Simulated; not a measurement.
# Ionisation energy and size from Tb to Lu

Aim: how ionisation energy and size change along these elements, and how far this level of theory lands from NIST. Each species and its ion are run in their NIST ground configurations.

The numbers are computed with a radial shooting solver on a logarithmic mesh, Libxc functionals (scalar-relativistic Kohn-Sham, PBEsol, spin-polarised, spherical densities, point nucleus; open shells are filled with parallel spins first), except any that are marked as measured or tabulated.

**1. Starting point**

| Quantity | Value |
| --- | --- |
| species | Tb, Dy, Ho, Er, Tm, Yb, Lu |
| runs | 14, each species and its next ion |

**2. Tb, [Xe] 4f9 6s2**

Input:

```text
Z 65
configuration [Xe] 4f9 6s2
relativity scalar-relativistic
functional pbe_sol,pbe_sol
spin polarised
nucleus point
c 137.035999084
```

**3. Tb⁺, [Xe] 4f9 6s1**

Input:

```text
Z 65
configuration [Xe] 4f9 6s1
relativity scalar-relativistic
functional pbe_sol,pbe_sol
spin polarised
nucleus point
c 137.035999084
```

**4. Dy, [Xe] 4f10 6s2**

Input:

```text
Z 66
configuration [Xe] 4f10 6s2
relativity scalar-relativistic
functional pbe_sol,pbe_sol
spin polarised
nucleus point
c 137.035999084
```

**5. Dy⁺, [Xe] 4f10 6s1**

Input:

```text
Z 66
configuration [Xe] 4f10 6s1
relativity scalar-relativistic
functional pbe_sol,pbe_sol
spin polarised
nucleus point
c 137.035999084
```

**6. Ho, [Xe] 4f11 6s2**

Input:

```text
Z 67
configuration [Xe] 4f11 6s2
relativity scalar-relativistic
functional pbe_sol,pbe_sol
spin polarised
nucleus point
c 137.035999084
```

**7. Ho⁺, [Xe] 4f11 6s1**

Input:

```text
Z 67
configuration [Xe] 4f11 6s1
relativity scalar-relativistic
functional pbe_sol,pbe_sol
spin polarised
nucleus point
c 137.035999084
```

**8. Er, [Xe] 4f12 6s2**

Input:

```text
Z 68
configuration [Xe] 4f12 6s2
relativity scalar-relativistic
functional pbe_sol,pbe_sol
spin polarised
nucleus point
c 137.035999084
```

**9. Er⁺, [Xe] 4f12 6s1**

Input:

```text
Z 68
configuration [Xe] 4f12 6s1
relativity scalar-relativistic
functional pbe_sol,pbe_sol
spin polarised
nucleus point
c 137.035999084
```

**10. Tm, [Xe] 4f13 6s2**

Input:

```text
Z 69
configuration [Xe] 4f13 6s2
relativity scalar-relativistic
functional pbe_sol,pbe_sol
spin polarised
nucleus point
c 137.035999084
```

**11. Tm⁺, [Xe] 4f13 6s1**

Input:

```text
Z 69
configuration [Xe] 4f13 6s1
relativity scalar-relativistic
functional pbe_sol,pbe_sol
spin polarised
nucleus point
c 137.035999084
```

**12. Yb, [Xe] 4f14 6s2**

Input:

```text
Z 70
configuration [Xe] 4f14 6s2
relativity scalar-relativistic
functional pbe_sol,pbe_sol
spin polarised
nucleus point
c 137.035999084
```

**13. Yb⁺, [Xe] 4f14 6s1**

Input:

```text
Z 70
configuration [Xe] 4f14 6s1
relativity scalar-relativistic
functional pbe_sol,pbe_sol
spin polarised
nucleus point
c 137.035999084
```

**14. Lu, [Xe] 4f14 5d1 6s2**

Input:

```text
Z 71
configuration [Xe] 4f14 5d1 6s2
relativity scalar-relativistic
functional pbe_sol,pbe_sol
spin polarised
nucleus point
c 137.035999084
```

**15. Lu⁺, [Xe] 4f14 6s2**

Input:

```text
Z 71
configuration [Xe] 4f14 6s2
relativity scalar-relativistic
functional pbe_sol,pbe_sol
spin polarised
nucleus point
c 137.035999084
```

**Question.** What will these runs give? Wanted: for each run, species; configuration; Δ-SCF; NIST; −ε(HOMO); its level; widest level; its <r>.

The runs gave:

```tsv
species	configuration	Δ-SCF (eV)	NIST (eV)	−ε(HOMO) (eV)	its level	widest level	its <r> (bohr)
Tb	[Xe] 4f9 6s2	5.838	5.864 (exp.)	0.953	4f	6s	4.19
Dy	[Xe] 4f10 6s2	5.939	5.939 (exp.)	1.507	4f	6s	4.13
Ho	[Xe] 4f11 6s2	6.034	6.022 (exp.)	1.983	4f	6s	4.07
Er	[Xe] 4f12 6s2	6.125	6.108 (exp.)	2.395	4f	6s	4.01
Tm	[Xe] 4f13 6s2	6.214	6.184 (exp.)	2.753	4f	6s	3.96
Yb	[Xe] 4f14 6s2	6.302	6.254 (exp.)	3.065	4f	6s	3.91
Lu	[Xe] 4f14 5d1 6s2	5.420	5.426 (exp.)	1.977	5d	6s	3.67
```

**Reading.** Reference values: NIST Atomic Spectra Database (exp. measured, semi-emp. semi-empirical, theory a theoretical value adopted there). By these runs, which need not match the measured order, Yb holds its electron most tightly (6.302 eV) and Lu least (5.420 eV); the widest outer orbital is the 6s of Tb. Against the measured or semi-empirical entries the Δ-SCF values err by +0.2 % on average (signed), at worst +0.8 % (Yb). For Tb, Dy, Ho, Er, Tm, Yb, Lu the highest level isn't the widest one, so −ε(HOMO) and <r> belong to different orbitals, and Δ-SCF follows the ion's typed configuration. Open shells are spherical and high-spin; term and fine-structure splittings are not resolved. Spin-orbit splitting is averaged out at the scalar-relativistic level.

**Sources of the measured values.**

From NIST Atomic Spectra Database: ionisation energy of Tb 5.8638 ± 0.0006 eV; ionisation energy of Dy 5.93906 eV; ionisation energy of Ho 6.0215 eV; ionisation energy of Er 6.1077 ± 0.001 eV; ionisation energy of Tm 6.1844 eV; ionisation energy of Yb 6.25416 eV; ionisation energy of Lu 5.42587 eV.

Cost: 14 timed runs behind this took 0.34 to 0.82 s of wall time each (median 0.38 s), on one thread (processor not recorded).
